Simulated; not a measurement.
# C5H13InO: a spread of methods and bases, part 2 of 2

Gaussian basis; the settings change from run to run.

**8. wPBEh/def2-SVP**

The input, in.yaml:

```yaml
crystal:
  periodic: [false, false, false]
  atoms:
    - {symbol: C, position_ang: [1.117729, -2.588894, -0.820998]}
    - {symbol: O, position_ang: [0.428347, -1.603632, -0.119360]}
    - {symbol: In, position_ang: [0.347394, 0.339558, -0.634987]}
    - {symbol: C, position_ang: [1.466723, 0.716342, -2.425696]}
    - {symbol: C, position_ang: [-0.880331, 1.235885, 0.903984]}
    - {symbol: C, position_ang: [-0.204471, 1.056474, 2.257399]}
    - {symbol: C, position_ang: [-2.261050, 0.592630, 0.887703]}
    - {symbol: H, position_ang: [1.879020, -3.062628, -0.184660]}
    - {symbol: H, position_ang: [0.434327, -3.383588, -1.153143]}
    - {symbol: H, position_ang: [1.637385, -2.217031, -1.719256]}
    - {symbol: H, position_ang: [1.413518, 1.764102, -2.719398]}
    - {symbol: H, position_ang: [2.510551, 0.442710, -2.261834]}
    - {symbol: H, position_ang: [1.073133, 0.096697, -3.233364]}
    - {symbol: H, position_ang: [-0.974403, 2.303135, 0.684077]}
    - {symbol: H, position_ang: [-0.838934, 1.457280, 3.058658]}
    - {symbol: H, position_ang: [-0.030044, 0.000042, 2.478647]}
    - {symbol: H, position_ang: [0.757885, 1.572526, 2.318584]}
    - {symbol: H, position_ang: [-2.198288, -0.489165, 1.033165]}
    - {symbol: H, position_ang: [-2.797337, 0.771769, -0.048486]}
    - {symbol: H, position_ang: [-2.881165, 0.995779, 1.698976]}
basis:
  gaussian: {orbitals: def2-SVP}
hamiltonian: {xc: {name: wPBEh}}
output: {forces: true}
```

Started as:

```bash
$ dft run in.yaml --threads 2 --pin off --events-out ev --progress --plain --max-ram 32768MiB --backend cpu
```

Standard output (excerpt; [...] marks lines left out):

```text
Functional definition: wPBEh
  name "wPBEh"
  cite "Heyd, Scuseria & Ernzerhof, J. Chem. Phys. 118, 8207 (2003) doi:10.1063/1.1564060"
  cite "Krukau, Vydrov, Izmaylov & Scuseria, J. Chem. Phys. 125, 224106 (2006) doi:10.1063/1.2404663"
  cite "Heyd & Scuseria, J. Chem. Phys. 120, 7274 (2004) doi:10.1063/1.1668634"
  cite "Ernzerhof & Perdew, J. Chem. Phys. 109, 3313 (1998) doi:10.1063/1.476928"
  cite "Perdew, Burke & Ernzerhof, Phys. Rev. Lett. 77, 3865 (1996) doi:10.1103/PhysRevLett.77.3865"
  parent pbe
[...]
1871 factors; integrals over basis functions are off by at most 1.5e-3 eV
152 factors; integrals over basis functions are off by at most 2.8e-7 eV
[...]
mean field -12603.98199089 eV, -463.1877948793 hartree, gradient 6.7e-6 eV, S^2 0.000000; 0 other end points of the search recorded, 0 dependent functions left out
[...]
Atom 10 at     1.413518     1.764102    -2.719398 Å, force    -0.016755     0.298801    -0.081746 eV/Å
Atom 11 at     2.510551     0.442710    -2.261834 Å, force     0.289556    -0.068523     0.052752 eV/Å
Atom 12 at     1.073133     0.096697    -3.233364 Å, force    -0.117908    -0.166152    -0.223127 eV/Å
Atom 13 at    -0.974403     2.303135     0.684077 Å, force    -0.021441     0.291283    -0.066479 eV/Å
Atom 14 at    -0.838934     1.457280     3.058658 Å, force    -0.146815     0.099226     0.213433 eV/Å
Atom 15 at    -0.030044     0.000042     2.478647 Å, force     0.049496    -0.279071     0.071623 eV/Å
Atom 16 at     0.757885     1.572526     2.318584 Å, force     0.257002     0.133145     0.027418 eV/Å
Atom 17 at    -2.198288    -0.489165     1.033165 Å, force     0.004179    -0.289488     0.040618 eV/Å
Atom 18 at    -2.797337     0.771769    -0.048486 Å, force    -0.151420     0.041256    -0.245002 eV/Å
Atom 19 at    -2.881165     0.995779     1.698976 Å, force    -0.170193     0.093708     0.197486 eV/Å
Dipole moment:     0.054431     0.417506    -0.216894 e Å
```

Run time: 8.5 s. Hardware: 2 threads of AMD EPYC 7R13, shared host.

Largest force 0.577 eV/Å, dipole 2.27 D.

**9. B3LYP/def2-mTZVP**

Set apart from the defaults: D3(BJ) dispersion, relativity set to none.

Changes to in.yaml since step 8:

```diff
@@ -24,4 +24,3 @@
 basis:
-  gaussian: {orbitals: def2-SVP}
-hamiltonian: {xc: {name: wPBEh}}
-output: {forces: true}
+  gaussian: {orbitals: def2-mTZVP}
+hamiltonian: {xc: {name: B3LYP}, dispersion: d3bj, pseudopotentials: {relativity: none}}
```

Launched as before.

Standard output (excerpt; [...] marks lines left out):

```text
Functional definition: B3LYP
  name "B3LYP"
  cite "Stephens, Devlin, Chabalowski & Frisch, J. Phys. Chem. 98, 11623 (1994) doi:10.1021/j100096a001"
  cite "Becke, Phys. Rev. A 38, 3098 (1988) doi:10.1103/PhysRevA.38.3098"
  cite "Lee, Yang & Parr, Phys. Rev. B 37, 785 (1988) doi:10.1103/PhysRevB.37.785"
  cite "Vosko, Wilk & Nusair, Can. J. Phys. 58, 1200 (1980) doi:10.1139/p80-159"
[...]
2055 factors; their error is unknown
[...]
mean field -12622.33923392 eV, -463.8624111178 hartree, gradient 6.0e-5 eV, S^2 0.000000; 0 other end points of the search recorded, 0 dependent functions left out
reference -12622.33964494 eV, -463.8624262225 hartree; 36, 36 occupied and 158, 158 virtual orbitals, 2055 factors
Total energy: -12623.09892387 eV, -463.8903292084 hartree
```

Run time: 7 s. Hardware: 2 threads of AMD EPYC 7R13, shared host.

**10. SPW92/def2-TZVP**

Options: a grid of angular degree 47.

Changes to in.yaml since step 9:

```diff
@@ -24,3 +24,4 @@
 basis:
-  gaussian: {orbitals: def2-mTZVP}
-hamiltonian: {xc: {name: B3LYP}, dispersion: d3bj, pseudopotentials: {relativity: none}}
+  gaussian: {orbitals: def2-TZVP, final_grid: {core_spheres: 20, valence_spheres: 16, degree: 47}}
+hamiltonian: {xc: {name: SPW92}}
+output: {forces: true}
```

Started as:

```bash
$ dft run in.yaml --threads 2 --pin off --events-out ev --progress --plain --max-ram 32768MiB --backend cuda --devices 0, --max-vram 18GiB
```

Standard output (excerpt; [...] marks lines left out):

```text
Functional definition: SPW92
  name "SPW92"
  cite "Dirac, Proc. Camb. Phil. Soc. 26, 376 (1930) doi:10.1017/S0305004100016108"
  cite "Slater, Phys. Rev. 81, 385 (1951) doi:10.1103/PhysRev.81.385"
  cite "Perdew & Wang, Phys. Rev. B 45, 13244 (1992) doi:10.1103/PhysRevB.45.13244"
[...]
2011 factors; their error is unknown
[...]
mean field -12546.02833821 eV, -461.0580374258 hartree, gradient 3.9e-5 eV, S^2 0.000000; 0 other end points of the search recorded, 0 dependent functions left out
[...]
reference -12546.02840102 eV, -461.0580397340 hartree; 36, 36 occupied and 278, 278 virtual orbitals, 2011 factors
Total energy: -12546.02840102 eV, -461.0580397340 hartree
Atom 0 at     1.117729    -2.588894    -0.820998 Å, force    -0.193393     0.358156     0.169391 eV/Å
Atom 1 at     0.428347    -1.603632    -0.119360 Å, force    -0.017825     0.102989    -0.006481 eV/Å
[...]
Atom 10 at     1.413518     1.764102    -2.719398 Å, force    -0.051497     0.283808    -0.025176 eV/Å
Atom 11 at     2.510551     0.442710    -2.261834 Å, force     0.271601    -0.090299     0.076674 eV/Å
Atom 12 at     1.073133     0.096697    -3.233364 Å, force    -0.126970    -0.186740    -0.193323 eV/Å
Atom 13 at    -0.974403     2.303135     0.684077 Å, force     0.016110     0.279028    -0.118740 eV/Å
Atom 14 at    -0.838934     1.457280     3.058658 Å, force    -0.210956     0.113789     0.201474 eV/Å
Atom 15 at    -0.030044     0.000042     2.478647 Å, force     0.042086    -0.323857     0.044757 eV/Å
Atom 16 at     0.757885     1.572526     2.318584 Å, force     0.260300     0.133068     0.016971 eV/Å
Atom 17 at    -2.198288    -0.489165     1.033165 Å, force     0.044210    -0.324141     0.045159 eV/Å
Atom 18 at    -2.797337     0.771769    -0.048486 Å, force    -0.143340     0.042250    -0.252050 eV/Å
Atom 19 at    -2.881165     0.995779     1.698976 Å, force    -0.142328     0.128845     0.246984 eV/Å
Dipole moment:     0.031985     0.396987    -0.176674 e Å
```

It took 7 s on 1 × H100 (card shared with other runs) with 2 threads of AMD EPYC 7R13, shared host; peak host memory 0.89 GiB.

Largest force 0.614 eV/Å, dipole 2.09 D.

**11. The runs in one table**

| level | charge | multiplicity | geometry | functions | energy (eV) | time |
| --- | --- | --- | --- | --- | --- | --- |
| RPBE/x2c-TZVPPall | 0 | 1 | scaled, point charge | 428 | -167479.426 | 22 s |
| SVWN5/ANO-RCC-VTZP | 0 | 1 | relaxed | 430 | -167254.169 | 15 s |
| HSE06/def2-TZVPD | 1 | 2 | scaled | 398 | -12602.084 | 20 s |
| B2GP-PLYP/ANO-RCC-VTZP | 0 | 1 | relaxed | 430 | -167449.647 | 2.3 min |
| B97M-V/def2-mTZVP | 0 | 1 | shaken | 194 | -12615.135 | 26 s |
| PBE0/def2-TZVPD | 0 | 1 | relaxed | 398 | -12612.012 | 5.5 s |
| wPBEh/def2-SVP | 0 | 1 | relaxed | 175 | -12603.982 | 8.5 s |
| B3LYP/def2-mTZVP | 0 | 1 | relaxed | 194 | -12623.099 | 7 s |
| SPW92/def2-TZVP | 0 | 1 | relaxed | 314 | -12546.028 | 7 s |

**12. What came out**

What follows sums up all 2 parts.

| quantity | value |
| --- | --- |
| runs | 9 |
| quickest | PBE0/def2-TZVPD, 5.5 s |
| slowest | B2GP-PLYP/ANO-RCC-VTZP, 2.3 min |
| spread of total energies, same state and geometry | 154903.6 eV |
| dipole, same state and geometry | 2.09 to 2.42 D |

B2GP-PLYP/ANO-RCC-VTZP took 25 times as long as PBE0/def2-TZVPD. The jobs differ in tasks and options as well as level. The totals spread over 154904 eV; they can't be compared across methods or bases. Some of these runs are scalar-relativistic and others not, which shifts the totals of all-electron atoms past neon by eV; core potentials, where a basis has them, take the core out of the total altogether. At the PBE0-D4/def2-TZVP geometry and in the same state, runs without warnings or point charges leave forces up to 0.61 eV/Å (SPW92/def2-TZVP), against 16.0 eV/Å where the atoms were moved. At that geometry and state the dipole changes by 15 % between the lowest and highest value.
